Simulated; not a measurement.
**SnH2+ (quartet): one geometry, many settings**

Aim: run SnH2+ (quartet) at one geometry under a spread of methods and options, and see what each costs and gives.

The runs use an electronic-structure code, Gaussian basis; the settings change from run to run.

23 further runs of the same task are left out: 7 that didn't finish, 16 set aside as unsound or not needed. Runs told in other sessions of the task aren't counted.

**1. What is computed**

The geometry is a PBE0/def2-TZVP stationary point (not a proven minimum) of the parent state, kept for this charge and spin. No spin-orbit coupling is included. Elements past krypton take def2 core potentials.

3 atoms, charge 1, spin multiplicity 4.

Atoms are counted from 1 here; the program's logs count them from 0.

Bond lengths: Sn1–H2 1.715 Å, Sn1–H3 1.715 Å. Angles: H2–Sn1–H3 119.7°.

Coordinates:

```xyz
3
H2Sn
Sn    0.00000   -0.01439    0.00000
H     0.00000    0.84745   -1.48275
H     0.00000    0.84745    1.48275
```

**2. MP2 on ROHF/def2-SVPD**

The input, in.yaml:

```yaml
crystal:
  periodic: [false, false, false]
  atoms:
    - {symbol: Sn, position_ang: [0.000000, -0.014391, 0.000000]}
    - {symbol: H, position_ang: [0.000000, 0.847453, -1.482753]}
    - {symbol: H, position_ang: [0.000000, 0.847453, 1.482753]}
basis:
  gaussian: {orbitals: def2-SVPD}
total_charge: 1
magnetization: {spin_polarized: false, initial_magnetization: 3}
correlation: {method: mp2, electrons: outside_noble_gas}
```

Started as:

```sh
$ dft run in.yaml --threads 1 --pin off --events-out ev --progress --plain --max-ram 2393MiB
```

Log:

```text
Functional definition: HF
  name "HF"
  cite "Fock, Z. Phys. 61, 126 (1930) doi:10.1007/BF01340294"
  parent pbe
  exchange = exact_x
  correlation = 0
584 factors; integrals over basis functions are off by at most 2.8e-4 eV
mean field evaluation 1: about -5823.8219 eV, gradient 6.8e0 eV
mean field evaluation 2: about -5823.8307 eV, gradient 6.8e0 eV
mean field evaluation 4: about -5824.3467 eV, gradient 5.2e-1 eV
mean field evaluation 8: about -5824.3513 eV, gradient 2.2e-1 eV
mean field evaluation 16: about -5824.1216 eV, gradient 2.1e0 eV
mean field evaluation 32: about -5824.3501 eV, gradient 8.5e-2 eV
mean field -5824.35351246 eV, -214.0410436943 hartree, gradient 8.4e-7 eV, S^2 3.750000; 2 other end points of the search recorded, 0 dependent functions left out
9 core orbitals not correlated: weight in the atoms' cores, before any rotation towards them, 0.997 or more for the frozen orbitals, at most 0.003 for the correlated occupied ones
reference -5824.35351246 eV, -214.0410436943 hartree; 4, 1 occupied and 35, 38 virtual orbitals, 584 factors
second order -1.35855921 eV of doubles, -0.16982999 eV of singles
Total energy: -5825.88190166 eV, -214.0972109614 hartree
```

Wall time 0.97 s (1 thread of Arm Neoverse V1, shared host).

**3. HF (ROHF)/def2-mTZVP**

in.yaml: that of step 2 with these lines changed.

```diff
@@ -7,5 +7,6 @@
 basis:
-  gaussian: {orbitals: def2-SVPD}
+  gaussian: {orbitals: def2-mTZVP}
 total_charge: 1
 magnetization: {spin_polarized: false, initial_magnetization: 3}
-correlation: {method: mp2, electrons: outside_noble_gas}
+hamiltonian: {xc: hf}
+output: {orbitals: {seedname: orbitals}}
```

Launched as before.

Log:

```text
Functional definition: HF
  name "HF"
  cite "Fock, Z. Phys. 61, 126 (1930) doi:10.1007/BF01340294"
  parent pbe
  exchange = exact_x
  correlation = 0
504 factors; integrals over basis functions are off by at most 2.2e-4 eV
mean field evaluation 1: about -5823.6800 eV, gradient 7.3e0 eV
mean field evaluation 2: about -5823.7159 eV, gradient 7.3e0 eV
mean field evaluation 4: about -5824.2901 eV, gradient 7.8e-1 eV
mean field evaluation 8: about -5824.2968 eV, gradient 2.7e-1 eV
mean field evaluation 16: about -5824.2998 eV, gradient 8.3e-6 eV
mean field evaluation 32: about -5824.2959 eV, gradient 8.9e-2 eV
mean field -5824.29978320 eV, -214.0390691804 hartree, gradient 8.5e-6 eV, S^2 3.750000; 0 other end points of the search recorded, 0 dependent functions left out
reference -5824.29978320 eV, -214.0390691804 hartree; 13, 10 occupied and 29, 32 virtual orbitals, 504 factors
Total energy: -5824.29978320 eV, -214.0390691804 hartree
```

Wall time 0.63 s (1 thread of Arm Neoverse V1, shared host).

**4. CISD/def2-mTZVP**

in.yaml: that of step 3 with these lines changed.

```diff
@@ -10,3 +10,4 @@
 magnetization: {spin_polarized: false, initial_magnetization: 3}
-hamiltonian: {xc: hf}
-output: {orbitals: {seedname: orbitals}}
+correlation: {active_space: {ras: {orbitals: [1, 3, 29], electrons: 5, max_holes: 2, max_particles: 2}, fixed_orbitals: true}}
+accuracy: high
+output: {forces: true}
```

Launched as before.

Log, cut to the lines that bear on the results:

```text
Functional definition: HF
  name "HF"
  cite "Fock, Z. Phys. 61, 126 (1930) doi:10.1007/BF01340294"
  parent pbe
[...]
867 factors; integrals over basis functions are off by at most 3.4e-9 eV
[...]
mean field -5824.29983270 eV, -214.0390709994 hartree, gradient 8.3e-8 eV, S^2 3.750000; 2 other end points of the search recorded, 0 dependent functions left out
reference -5824.29983270 eV, -214.0390709994 hartree; 13, 10 occupied and 29, 32 virtual orbitals, 867 factors
state -5826.15202789 eV, -214.1071379171 hartree
[...]
Total energy: -5826.15202789 eV, -214.1071379171 hartree
Atom 0 at     0.000000    -0.014391     0.000000 Å, force     0.000000    -3.659021     0.000000 eV/Å
Atom 1 at     0.000000     0.847453    -1.482753 Å, force    -0.000000     1.829511    -1.632398 eV/Å
Atom 2 at     0.000000     0.847453     1.482753 Å, force     0.000000     1.829511     1.632398 eV/Å
Dipole moment:     0.000000     0.265647    -0.000000 e Å
```

Run time: 3.2 s. Hardware: 1 thread of Arm Neoverse V1, shared host.

From the report: 3,586 determinants.

**5. BCCD(T) on UHF/def2-SVP**

The input, in.yaml:

```yaml
crystal:
  periodic: [false, false, false]
  atoms:
    - {symbol: Sn, position_ang: [0.000000, -0.014391, 0.000000]}
    - {symbol: H, position_ang: [0.000000, 0.847453, -1.482753]}
    - {symbol: H, position_ang: [0.000000, 0.847453, 1.482753]}
basis:
  gaussian: {orbitals: def2-SVP}
total_charge: 1
magnetization: {spin_polarized: true, initial_magnetization: 3}
hamiltonian: {pseudopotentials: {relativity: scalar}}
correlation: {method: bccd_t, electrons: outside_noble_gas}
```

Launched as before.

Log, cut to the lines that bear on the results:

```text
Functional definition: HF
  name "HF"
  cite "Fock, Z. Phys. 61, 126 (1930) doi:10.1007/BF01340294"
  parent pbe
[...]
444 factors; integrals over basis functions are off by at most 5.0e-4 eV
[...]
mean field -5824.67446412 eV, -214.0528384501 hartree, gradient 2.2e-6 eV, S^2 3.797071; 3 other end points of the search recorded, 0 dependent functions left out
determinant -5824.67446412 eV, -214.0528384501 hartree, with singles and doubles -5826.27960773 eV, -214.1118263900 hartree
determinant -5821.60723924 eV, -213.9401200150 hartree, with singles and doubles -5823.19382301 eV, -213.9984258930 hartree
9 core orbitals not correlated: weight in the atoms' cores, before any rotation towards them, 0.997 or more for the frozen orbitals, at most 0.003 for the correlated occupied ones
reference -5824.67446412 eV, -214.0528384501 hartree; 4, 1 occupied and 23, 26 virtual orbitals, 444 factors
second order -1.10553761 eV of doubles, -0.00000000 eV of singles
cycle   1  -1.60209624 eV  change   -9.6e-2 eV  update   1.6e-2
[...]
cycle   9  -1.60646062 eV  change    1.8e-6 eV  update   2.2e-6
perturbative correction -0.03725514 eV, -0.0013691010 hartree
Total energy: -5826.31817987 eV, -214.1132438899 hartree
Relativity: scalar
```

Wall time 0.96 s (1 thread of Arm Neoverse V1, shared host).

From the report: ⟨S²⟩ of the determinant 3.797 (pure quartet: 3.75); correlation -1.6437 eV; largest double amplitude 0.11.

**6. CASSCF(5,5)/def2-SVPD**

The input, in.yaml:

```yaml
crystal:
  periodic: [false, false, false]
  atoms:
    - {symbol: Sn, position_ang: [0.000000, -0.014391, 0.000000]}
    - {symbol: H, position_ang: [0.000000, 0.847453, -1.482753]}
    - {symbol: H, position_ang: [0.000000, 0.847453, 1.482753]}
basis:
  gaussian: {orbitals: def2-SVPD}
total_charge: 1
magnetization: {spin_polarized: false, initial_magnetization: 3}
correlation: {active_space: {window: {electrons: 5, orbitals: 5}, states: [{multiplicity: 4, weights: [1, 1]}], root: 1}}
```

Launched as before.

Log:

```text
Functional definition: HF
  name "HF"
  cite "Fock, Z. Phys. 61, 126 (1930) doi:10.1007/BF01340294"
  parent pbe
  exchange = exact_x
  correlation = 0
991 factors; integrals over basis functions are off by at most 9.5e-8 eV
mean field evaluation 1: about -5823.8206 eV, gradient 6.8e0 eV
mean field evaluation 2: about -5823.8306 eV, gradient 6.8e0 eV
mean field evaluation 4: about -5824.3468 eV, gradient 5.2e-1 eV
mean field evaluation 8: about -5824.3514 eV, gradient 2.2e-1 eV
mean field evaluation 16: about -5824.1227 eV, gradient 2.1e0 eV
mean field evaluation 32: about -5824.3502 eV, gradient 8.5e-2 eV
mean field -5824.35356007 eV, -214.0410454438 hartree, gradient 1.0e-6 eV, S^2 3.750000; 2 other end points of the search recorded, 0 dependent functions left out
reference -5824.35356007 eV, -214.0410454438 hartree; 13, 10 occupied and 35, 38 virtual orbitals, 991 factors
state -5824.88148319 eV, -214.0604462606 hartree
state -5821.84098604 eV, -213.9487100513 hartree
Total energy: -5821.84098604 eV, -213.9487100513 hartree
```

It took 2 s on 1 thread of Arm Neoverse V1, shared host.

From the report: 25 determinants; active occupations (of the averaged states) 1.95, 1.01, 1.00, 0.53, 0.52.

**7. HF (UHF)/def2-SVPD**

The input, in.yaml:

```yaml
crystal:
  periodic: [false, false, false]
  atoms:
    - {symbol: Sn, position_ang: [0.000000, -0.014391, 0.000000]}
    - {symbol: H, position_ang: [0.000000, 0.847453, -1.482753]}
    - {symbol: H, position_ang: [0.000000, 0.847453, 1.482753]}
basis:
  gaussian: {orbitals: def2-SVPD}
total_charge: 1
magnetization: {spin_polarized: true, initial_magnetization: 3}
hamiltonian: {xc: hf}
output: {forces: true, orbitals: {seedname: orbitals}}
```

Same command.

Log, cut to the lines that bear on the results:

```text
Functional definition: HF
  name "HF"
  cite "Fock, Z. Phys. 61, 126 (1930) doi:10.1007/BF01340294"
  parent pbe
[...]
584 factors; integrals over basis functions are off by at most 2.8e-4 eV
[...]
mean field -5824.70143754 eV, -214.0538297052 hartree, gradient 2.7e-5 eV, S^2 3.797409; 0 other end points of the search recorded, 0 dependent functions left out
[...]
reference -5824.70143754 eV, -214.0538297052 hartree; 13, 10 occupied and 35, 38 virtual orbitals, 584 factors
Total energy: -5824.70143754 eV, -214.0538297052 hartree
Atom 0 at     0.000000    -0.014391     0.000000 Å, force     0.000000    -3.756346     0.000000 eV/Å
Atom 1 at     0.000000     0.847453    -1.482753 Å, force    -0.000000     1.878173    -1.621236 eV/Å
Atom 2 at     0.000000     0.847453     1.482753 Å, force    -0.000000     1.878173     1.621236 eV/Å
Dipole moment:     0.000000     0.273460     0.000000 e Å
```

It took 0.84 s on 1 thread of Arm Neoverse V1, shared host.

From the report: ⟨S²⟩ of the determinant 3.797 (pure quartet: 3.75).

**8. CCSD on ROHF/def2-TZVP**

The input, in.yaml:

```yaml
crystal:
  periodic: [false, false, false]
  atoms:
    - {symbol: Sn, position_ang: [0.000000, -0.014391, 0.000000]}
    - {symbol: H, position_ang: [0.000000, 0.847453, -1.482753]}
    - {symbol: H, position_ang: [0.000000, 0.847453, 1.482753]}
basis:
  gaussian: {orbitals: def2-TZVP}
total_charge: 1
magnetization: {spin_polarized: false, initial_magnetization: 3}
correlation: {method: ccsd, electrons: outside_noble_gas, diis_vectors: 4}
```

Launched as before.

Log, cut to the lines that bear on the results:

```text
Functional definition: HF
  name "HF"
  cite "Fock, Z. Phys. 61, 126 (1930) doi:10.1007/BF01340294"
  parent pbe
[...]
582 factors; integrals over basis functions are off by at most 5.5e-4 eV
[...]
mean field -5824.55412023 eV, -214.0484158939 hartree, gradient 1.9e-6 eV, S^2 3.750000; 6 other end points of the search recorded, 0 dependent functions left out
[...]
determinant -5824.55412023 eV, -214.0484158939 hartree, with singles and doubles -5826.72049792 eV, -214.1280288055 hartree
determinant -5824.55392084 eV, -214.0484085665 hartree, with singles and doubles -5826.72800938 eV, -214.1283048466 hartree
determinant -5821.78996466 eV, -213.9468350503 hartree, with singles and doubles -5823.72473240 eV, -214.0179364532 hartree
determinant -5824.55412023 eV, -214.0484158939 hartree, with singles and doubles -5826.68279451 eV, -214.1266432307 hartree
determinant -5824.55392084 eV, -214.0484085665 hartree, with singles and doubles -5826.68543866 eV, -214.1267404016 hartree
9 core orbitals not correlated: weight in the atoms' cores, before any rotation towards them, 0.997 or more for the frozen orbitals, at most 0.003 for the correlated occupied ones
reference -5824.55392084 eV, -214.0484085665 hartree; 4, 1 occupied and 49, 52 virtual orbitals, 582 factors
second order -1.52576042 eV of doubles, -0.16929682 eV of singles
cycle   1  -2.13151677 eV  change    1.1e-6 eV  update   1.4e-6
Total energy: -5826.68543761 eV, -214.1267403630 hartree
```

It took 4.2 s on 1 thread of Arm Neoverse V1, shared host.

From the report: correlation -2.1315 eV; T1 0.032; largest double amplitude 0.10.

**9. BCCD/def2-SVP**

in.yaml: that of step 8 with these lines changed.

```diff
@@ -7,5 +7,8 @@
 basis:
-  gaussian: {orbitals: def2-TZVP}
+  gaussian: {orbitals: def2-SVP, point_charges: [{charge: 0.50, position_ang: [3.777, 0.239, -0.918]}]}
 total_charge: 1
 magnetization: {spin_polarized: false, initial_magnetization: 3}
-correlation: {method: ccsd, electrons: outside_noble_gas, diis_vectors: 4}
+hamiltonian: {xc: {name: B3LYP}}
+correlation: {method: bccd, electrons: all}
+accuracy: high
+output: {forces: true}
```

The command is unchanged.

Log, cut to the lines that bear on the results:

```text
Functional definition: B3LYP
  name "B3LYP"
  cite "Stephens, Devlin, Chabalowski & Frisch, J. Phys. Chem. 98, 11623 (1994) doi:10.1021/j100096a001"
  cite "Becke, Phys. Rev. A 38, 3098 (1988) doi:10.1103/PhysRevA.38.3098"
  cite "Lee, Yang & Parr, Phys. Rev. B 37, 785 (1988) doi:10.1103/PhysRevB.37.785"
  cite "Vosko, Wilk & Nusair, Can. J. Phys. 58, 1200 (1980) doi:10.1139/p80-159"
[...]
825 factors; integrals over basis functions are off by at most 2.7e-9 eV
[...]
mean field -5850.20132904 eV, -214.9909334332 hartree, gradient 9.0e-8 eV, S^2 3.750000; 0 other end points of the search recorded, 0 dependent functions left out
[...]
reference -5822.46596983 eV, -213.9716777820 hartree; 13, 10 occupied and 23, 26 virtual orbitals, 825 factors
second order -2.55406767 eV of doubles, -0.33741727 eV of singles
cycle   1  -3.10414413 eV  change   -2.1e-1 eV  update   5.7e-2
[...]
cycle  23  -3.24980436 eV  change   -1.1e-9 eV  update   1.4e-9
[...]
Total energy: -5825.71577419 eV, -214.0911058896 hartree
Atom 0 at     0.000000    -0.014391     0.000000 Å, force    -0.182110    -3.379609    -0.040840 eV/Å
Atom 1 at     0.000000     0.847453    -1.482753 Å, force    -0.117785     1.677938    -1.310944 eV/Å
Atom 2 at     0.000000     0.847453     1.482753 Å, force    -0.038937     1.714701     1.403183 eV/Å
Dipole moment:    -0.130560     0.291794     0.040845 e Å
```

Wall time 23 s (1 thread of Arm Neoverse V1, shared host); peak memory 0.29 GiB.

From the report: correlation -3.2498 eV; largest double amplitude 0.10.

**10. The runs in one table**

```
                                                   level         correlated  functions  energy (eV)    time
                                   MP2 on ROHF/def2-SVPD  outside noble gas         48   -5825.8819  0.97 s
                                    HF (ROHF)/def2-mTZVP                            42   -5824.2998  0.63 s
                                         CISD/def2-mTZVP  outside noble gas         42   -5826.1520   3.2 s
                BCCD(T) on UHF/def2-SVP (relativity set)  outside noble gas         36   -5826.3182  0.96 s
    CASSCF(5,5)/def2-SVPD (excited root 1 of an average)                            48   -5821.8410     2 s
                                      HF (UHF)/def2-SVPD                            48   -5824.7014  0.84 s
                                  CCSD on ROHF/def2-TZVP  outside noble gas         62   -5826.6854   4.2 s
BCCD/def2-SVP (beside a point charge, on B3LYP orbitals)                all         36   -5825.7158    23 s
```

**11. Summary of results**

```
quantity                                                           value
    runs                                                               8
quickest                                    HF (ROHF)/def2-mTZVP, 0.63 s
 slowest  BCCD/def2-SVP (beside a point charge, on B3LYP orbitals), 23 s
```

In words: Total energies in different bases, with other cores or another treatment of relativity can't be set against each other. BCCD/def2-SVP (beside a point charge, on B3LYP orbitals) took 36 times as long as HF (ROHF)/def2-mTZVP; the jobs differ in more than the method.
